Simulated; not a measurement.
# SrSn2As2: band gap under strain, part 2 of 3

Plane waves, PAW. The steps go on from the part before.

## (5) -2.2 % equal strain in all directions: PBE

The symmetry is R-3m (No. 166, trigonal); conventional cell a = 4.134 Å, c = 26.039 Å, 25.69 Å³ an atom. Sr has 6 As at 3.07 Å; Sn has 3 As at 2.74 Å; As has 3 Sn at 2.74 Å and 3 Sr at 3.07 Å.

The input, input.yaml:

```yaml
crystal:
  lattice:
    - [2.0670169855, 1.193392813, 8.6795800074]
    - [-2.0670169855, 1.193392813, 8.6795800074]
    - [0.0, -2.386785626, 8.6795800074]
  atoms:
    - { symbol: Sr, position: [0.0, 0.0, 0.0] }
    - { symbol: Sn, position: [0.2074341124, 0.2074341124, 0.2074341124] }
    - { symbol: Sn, position: [0.7925658876, 0.7925658876, 0.7925658876] }
    - { symbol: As, position: [0.4073582789, 0.4073582789, 0.4073582789] }
    - { symbol: As, position: [0.5926417211, 0.5926417211, 0.5926417211] }
kpoints:
  mp_grid: { grid: [8, 8, 8] }
  band_path:
    path:
      - [0.0, 0.0, 0.0]
      - [0.5, 0.5, 0.5]
      - [0.8207302109, 0.1792697891, 0.5]
      - [0.5, -0.1792697891, 0.1792697891]
      - [0.5, 0.0, 0.0]
      - [0.3396348946, -0.3396348946, 0.0]
      - [0.6603651054, 0.0, 0.3396348946]
      - [0.5, 0.0, 0.5]
      - [-0.034505, -0.021484, -0.000651]
      - [0.127604, 0.127604, -0.442708]
    npoints: 1
hamiltonian:
  xc: pbe
scf:
  occupations: { method: fermi_dirac, width: 0.02 }
  n_extra_bands: 5
output:
  forces: true
  stress: true
  eigenvalues: true
```

Started as:

```sh
> dft run input.yaml --threads 4 --pin off --max-ram 4608MiB --backend cpu --events-out ev --progress --plain --runs-dir out
```

The program printed:

```text
Warning: RAYON_NUM_THREADS=4 ignored (pool sized by the plan → 4); use --threads N
basis.fft_grid_basis auto: the FFT boxes are laid along the combinations [[1, 0, -1], [0, 1, -1], [0, 0, 1]] of the cell's own vectors, 4.134, 4.134 and 9.002 Å long. The dense box has 30×30×64 points. Along the cell's own vectors, as sized, it would have 64×64×64, 4.55 times as many. Of the 12 symmetry operations that the crystal satisfies within crystal.symmetry.tolerance (time reversal apart; of a slab, those that keep its plane) the dense box along the cell's own vectors carries 12, and the one as laid loses 8 of those. basis.fft_grid_basis: typed keeps the cell's own vectors: state it where this run's energies or levels are differenced outside the engine with another run's, or held beside a run that keeps those vectors.
scf.n_extra_bands = 5 over 34 filled bands (N_el = 68.0): the run solves 39 bands
Engine: dft, aarch64-unknown-linux-gnu
Pseudopotentials: kind: paw
Pseudopotential: Sr, paw, valence charge 10, recommended cutoff 420 eV (normal), Sr.paw
Pseudopotential: Sn, paw, valence charge 14, recommended cutoff 420 eV (normal), Sn.paw
Pseudopotential: As, paw, valence charge 15, recommended cutoff 420 eV (normal), As.paw
Functional definition: PBE
  parameter kappa = 0.804
  parameter beta = 0.06672455060314922
  exchange = pbe_x(kappa = kappa, mu = beta*pi^2/3)
  correlation = pbe_c(beta = beta)
Crystal: 5 atoms, lattice volume = 128.463 Å³
Basis set: ecut = 420 eV, 2477 PW (Γ), FFT grids on a1−a3, a2−a3, a3, exchange–correlation on 60×60×128 points (8 copies of the dense FFT grid, shifted against one another)
Bands: 39, of which v1, the nominal top of the filled ones, is band 34 counted from 1 (33 counted from 0)
Symmetry: 12 space group operations
Space group: R-3m (ITA 166), of the structure as read, at distance tolerance 5.0e-5 Å
k-points: 65 of 512
Non-local potential: Sr, projectors of the file, l = 0: 3, l = 1: 2, l = 2: 2
Non-local potential: Sn, projectors of the file, l = 0: 2, l = 1: 2, l = 2: 2, l = 3: 2
Non-local potential: As, projectors of the file, l = 0: 2, l = 1: 2, l = 2: 3, l = 3: 1
PAW form: soft (Blöchl's): semilocal exchange-correlation on the pseudo side does not see the compensation charge
PAW one-centre angular grid: Sr, 110 points (default); XC on 64 Gauss nodes
PAW one-centre angular grid: Sn, 590 points (default); XC on 64 Gauss nodes
PAW one-centre angular grid: As, 590 points (default); XC on 64 Gauss nodes
Initial density: superposition of atomic densities (neutral atoms: chi_scale 0, normalization atom), corrected by the library's trained network
Initial wavefunctions: pseudopotential atomic-orbital guess
Functional: x = pbe(κ = 0.804, μ = 0.2195149727645171), c = pbe(β = 0.06672455060314922)
SCF iter   1: F=—  HF=-25307.450426 eV  |F-HF|=—  |Δ(HF+E_count)|=         —  Δρ=1.60e-3  dr2=5.58e-3  ethr=1.77e-3  ⟨swp⟩=8.9  Hψ=11909  notcnv=0
preconditioner: auto → Kerker (q_TF=auto, 2.454 Å⁻¹)  [metal: Δε(μ)=0.029 eV  Ē_g=16.027 eV  σ=0.020 eV  W_gap=0.34  n_scr=36 (ndim 8)  ℏωp=22.2 eV  f_vac=0.000  D(μ)=0.39/eV (n_scr^D=2)]
SCF iter   2: F=—  HF=-25307.449546 eV  |F-HF|=—  |Δ(HF+E_count)|=   8.80e-4  Δρ=1.17e-3  dr2=4.69e-3  ethr=8.21e-6  ⟨swp⟩=2.7  Hψ=4939  notcnv=0  defer=30
SCF iter   3: F=—  HF=-25307.449066 eV  |F-HF|=—  |Δ(HF+E_count)|=   4.80e-4  Δρ=6.04e-4  dr2=1.83e-3  ethr=6.90e-6  ⟨swp⟩=1.3  Hψ=2556  notcnv=0  defer=30
SCF iter   4: F=—  HF=-25307.448824 eV  |F-HF|=—  |Δ(HF+E_count)|=   2.42e-4  Δρ=1.95e-4  dr2=2.08e-4  ethr=2.69e-6  ⟨swp⟩=2.0  Hψ=3001  notcnv=0  defer=30
SCF iter   5: F=—  HF=-25307.448788 eV  |F-HF|=—  |Δ(HF+E_count)|=   3.60e-5  Δρ=9.93e-5  dr2=8.04e-5  ethr=3.05e-7  ⟨swp⟩=2.0  Hψ=4644  notcnv=0  defer=30
SCF iter   6: F=—  HF=-25307.448779 eV  |F-HF|=—  |Δ(HF+E_count)|=   9.35e-6  Δρ=6.17e-5  dr2=2.64e-5  ethr=1.18e-7  ⟨swp⟩=2.7  Hψ=4653  notcnv=0  defer=30
SCF iter   7: F=—  HF=-25307.448776 eV  |F-HF|=—  |Δ(HF+E_count)|=   3.10e-6  Δρ=2.83e-5  dr2=3.44e-6  ethr=3.88e-8  ⟨swp⟩=2.0  Hψ=2792  notcnv=0  defer=30
SCF iter   8: F=—  HF=-25307.448775 eV  |F-HF|=—  |Δ(HF+E_count)|=   3.44e-7  Δρ=7.47e-6  dr2=2.97e-7  ethr=5.06e-9  ⟨swp⟩=2.0  Hψ=2812  notcnv=0  defer=30
SCF iter   9: F=—  HF=-25307.448775 eV  |F-HF|=—  |Δ(HF+E_count)|=   1.10e-8  Δρ=4.05e-6  dr2=1.03e-7  ethr=1.47e-10  ⟨swp⟩=8.6  Hψ=10677  notcnv=0
SCF iter  10: F=-25307.448775 eV  HF=-25307.448775 eV  |F-HF|=2.33e-10  |Δ(HF+E_count)|=   1.77e-8  Δρ=6.33e-7  dr2=1.10e-9  ethr=1.47e-10  ⟨swp⟩=4.5  Hψ=7976  notcnv=0
SCF 1 converged in 10 iterations: F = -25307.448775 eV  dr2 = 1.10e-9
NSCF: frozen V_eff on 10 k-points
SCF converged after 10 iterations
Free energy (F): -25307.448775 eV
Harris-Foulkes:  -25307.448775 eV  (|F-HF|=2.33e-10)
Internal energy: -25307.448252 eV  (E = F + TS)
E sigma→0 (E₀):  -25307.448514 eV
Entropy (-TS):   -0.000524 eV (-0.105 meV/atom)
Fermi energy:    10.977134 eV
--- Per-component energies (eV) ---
  E_band       = -703.964219
  E_kinetic    = 830.679810
  E_local      = -6128.569751  (includes V_loc(G=0)·N_el)
  E_nonlocal   = -1204.174463
  E_hartree    = 3300.198106
  E_xc         = -1100.648921
  E_vxc        = -517.574900  (∫ρ·V_xc dr)
  E_paw        = -14636.335860  (= ΣΔE_a)
  E_vpaw       = -284.722554  (= ΣTr[D̂ρ^β])
  E_aug_tail   = 0.000014  (compensation charges beyond the density's cutoff)
  E_ewald      = -6368.597185
  E_smearing   = -0.000524  (= −TS)
  E_closure    = 0.000000  (closes the sum)
  Σ components = -25307.448775   (vs F -25307.448775, Δ=0.00e0)
--- Forces (eV/Å), atoms counted from 1 ---
  atom   1  Sr     0.00000000     0.00000000     0.00000000
  atom   2  Sn    -0.00000000    -0.00000000    -0.05504739
  atom   3  Sn     0.00000000     0.00000000     0.05504739
  atom   4  As     0.00000000    -0.00000000    -0.14382305
  atom   5  As     0.00000000     0.00000000     0.14382305
  max |Σ_I F_I| component: 2.78e-17 eV/Å
--- Stress (GPa, compression-positive) ---
        6.263540       0.000000       0.000000
        0.000000       6.263540      -0.000000
        0.000000      -0.000000       5.294042
  P = ⅓ Tr σ = 5.9404 GPa (59.404 kbar)
--- Band table (eV; the first three rows and the last of 65) ---
  k-point 0: bands = ["-24.8987", "-24.8509", "-24.8509", "-24.8508", "-24.8508", "-24.8239", "-24.8239", "-24.8238", "-24.8238", "-24.8096", "-24.8092", "-11.2020", "-11.2020", "-11.1382", "-11.1382", "-11.1254", "-11.0678", "-11.0678", "-11.0488", "-11.0273", "-11.0273", "-7.1372", "-6.8724", "-6.8724", "-1.9955", "-1.1825", "2.5716", "6.2434", "8.1571", "8.8544", "8.8544", "9.3313", "9.3313", "11.0235", "11.1738", "11.7555", "11.7555", "13.5510", "13.6986"]
  k-point 1: bands = ["-24.9024", "-24.8508", "-24.8507", "-24.8507", "-24.8476", "-24.8239", "-24.8239", "-24.8238", "-24.8208", "-24.8096", "-24.8091", "-11.2003", "-11.2001", "-11.1391", "-11.1331", "-11.1204", "-11.0704", "-11.0698", "-11.0526", "-11.0306", "-11.0265", "-7.1207", "-6.9202", "-6.8816", "-1.8280", "-1.0860", "2.6866", "5.8089", "7.7720", "8.5350", "8.7554", "8.7745", "8.8598", "10.4862", "11.8409", "12.3536", "12.3609", "12.8068", "13.5198"]
  k-point 2: bands = ["-24.9093", "-24.8508", "-24.8504", "-24.8504", "-24.8431", "-24.8240", "-24.8239", "-24.8238", "-24.8128", "-24.8094", "-24.8081", "-11.1966", "-11.1939", "-11.1420", "-11.1199", "-11.1059", "-11.0832", "-11.0739", "-11.0597", "-11.0374", "-11.0257", "-7.0822", "-7.0299", "-6.9036", "-1.3566", "-0.8207", "2.8874", "4.8155", "6.4422", "8.1380", "8.1703", "8.5878", "8.9904", "9.3872", "11.6553", "12.2132", "12.2725", "12.6169", "13.7850"]
  k-point 64: bands = ["-24.8987", "-24.8509", "-24.8509", "-24.8508", "-24.8508", "-24.8239", "-24.8239", "-24.8238", "-24.8238", "-24.8097", "-24.8092", "-11.2020", "-11.2020", "-11.1382", "-11.1382", "-11.1254", "-11.0678", "-11.0678", "-11.0489", "-11.0273", "-11.0273", "-7.1383", "-6.8724", "-6.8724", "-1.7102", "-1.5594", "2.9646", "5.3727", "8.8397", "8.8397", "9.3320", "9.3320", "9.6598", "10.1032", "11.1268", "12.2182", "12.2182", "12.7055", "12.9179"]
```

It took 9.5 s on 4 threads of Arm Neoverse V1, shared host; peak memory 0.6 GiB.

With PBE the last filled band overlaps the next by 0.15 eV, so there is no gap.

Levels at the named points, in eV from the top of band v (v: the last filled band by count, c: the next):

```csv
point,v−1,v,c,c+1
Γ,-1.79,-0.10,0.05,0.64
T,-1.46,-1.02,0.01,1.10
H_2,-2.65,-2.59,1.03,1.05
H_0,-2.65,-2.59,1.03,1.05
L,-2.78,-1.39,-0.12,0.97
S_0,-2.73,-2.53,0.88,1.26
```

## (6) -2.2 % equal strain in all directions: r2SCAN

Changes to input.yaml since step 5:

```diff
@@ -27,3 +27,3 @@
 hamiltonian:
-  xc: pbe
+  xc: r2scan
 scf:
```

Started as:

```sh
> dft run input.yaml --threads 4 --pin off --max-ram 4608MiB --backend cpu --events-out ev --progress --plain --runs-dir out
```

The program printed, cut to the lines that bear on the results:

```text
Warning: RAYON_NUM_THREADS=4 ignored (pool sized by the plan → 4); use --threads N
[...]
scf.n_extra_bands = 5 over 34 filled bands (N_el = 68.0): the run solves 39 bands
[...]
Pseudopotentials: kind: paw
Pseudopotential: Sr, paw, valence charge 10, recommended cutoff 500 eV (meta_gga), Sr.paw
Pseudopotential: Sn, paw, valence charge 14, recommended cutoff 500 eV (meta_gga), Sn.paw
[...]
  atom   2  Sn     0.00000000    -0.00000000     0.01608665
  atom   3  Sn     0.00000000     0.00000000    -0.01608665
  atom   4  As     0.00000000    -0.00000000    -0.01151023
  atom   5  As     0.00000000     0.00000000     0.01151023
[...]
--- Stress (GPa, compression-positive) ---
        5.055497       0.000000       0.000000
        0.000000       5.055497      -0.000000
       -0.000000      -0.000000       4.288441
  P = ⅓ Tr σ = 4.7998 GPa (47.998 kbar)
--- Band table (eV; the first three rows and the last of 65) ---
[...]
```

Wall time 17 s (4 threads of Arm Neoverse V1, shared host); peak memory 0.92 GiB.

At the r2SCAN level the bands overlap by 0.08 eV: a metal or semimetal.

Stress along x, y, z: 5.06, 5.06, 4.29 GPa (compression positive).

## (7) -2.2 % equal strain in all directions: HSE06

Changes to input.yaml since step 6:

```diff
@@ -12,3 +12,3 @@
 kpoints:
-  mp_grid: { grid: [8, 8, 8] }
+  mp_grid: { grid: [4, 4, 4] }
   band_path:
@@ -27,3 +27,3 @@
 hamiltonian:
-  xc: r2scan
+  xc: hse06
 scf:
@@ -35 +35,5 @@
   eigenvalues: true
+  write_density: true
+  write_potential: true
+  elf: true
+  volumetric_format: npy
```

Started as:

```sh
> dft run input.yaml --threads 4 --pin off --max-ram 4608MiB --backend cpu --events-out ev --progress --plain --runs-dir out
```

The program printed, cut to the lines that bear on the results:

```text
Warning: output.stress: scf.convergence.dr2_threshold = 1e-7 eV (the SCF's general default) is looser than the 5e-10 eV advised for a printed stress (1e-10 eV for each atom of the cell: 5). What an SCF threshold leaves in a stress goes as its square root, and in the free energy as the [...]
Warning: output.stress: scf.exx.energy_threshold = 1e-6 eV is looser than the 5e-8 eV advised for a stress under a hybrid functional (1e-8 eV for each atom of the cell: 5). Every SCF of the exchange loop can meet its threshold on dr2 while the loop round them stops early: no threshold on [...]
Warning: RAYON_NUM_THREADS=4 ignored (pool sized by the plan → 4); use --threads N
[...]
Free energy (F): -25320.795597 eV
Frozen-core exchange: fock
[...]
E sigma→0 (E₀):  -25320.794978 eV
Entropy (-TS):   -0.001237 eV (-0.247 meV/atom)
Fermi energy:    11.175926 eV
[...]
--- Forces (eV/Å), atoms counted from 1 ---
  atom   1  Sr     0.00000000     0.00000000     0.00000000
  atom   2  Sn     0.00000000    -0.00000000     0.11013508
  atom   3  Sn     0.00000000     0.00000000    -0.11013508
  atom   4  As     0.00000000    -0.00000000     0.23164628
  atom   5  As     0.00000000     0.00000000    -0.23164628
[...]
--- Stress (GPa, compression-positive) ---
        4.857699       0.000000      -0.000000
        0.000000       4.857699      -0.000000
        0.000000      -0.000000       3.613139
  P = ⅓ Tr σ = 4.4428 GPa (44.428 kbar)
--- Band table (eV; the first three rows and the last of 13) ---
[...]
```

It took 3 min on 4 threads of Arm Neoverse V1, shared host; peak memory 2.6 GiB.

With HSE06 the last filled band overlaps the next by 0.11 eV, so there is no gap.

(Continued in part 3 of 3.)
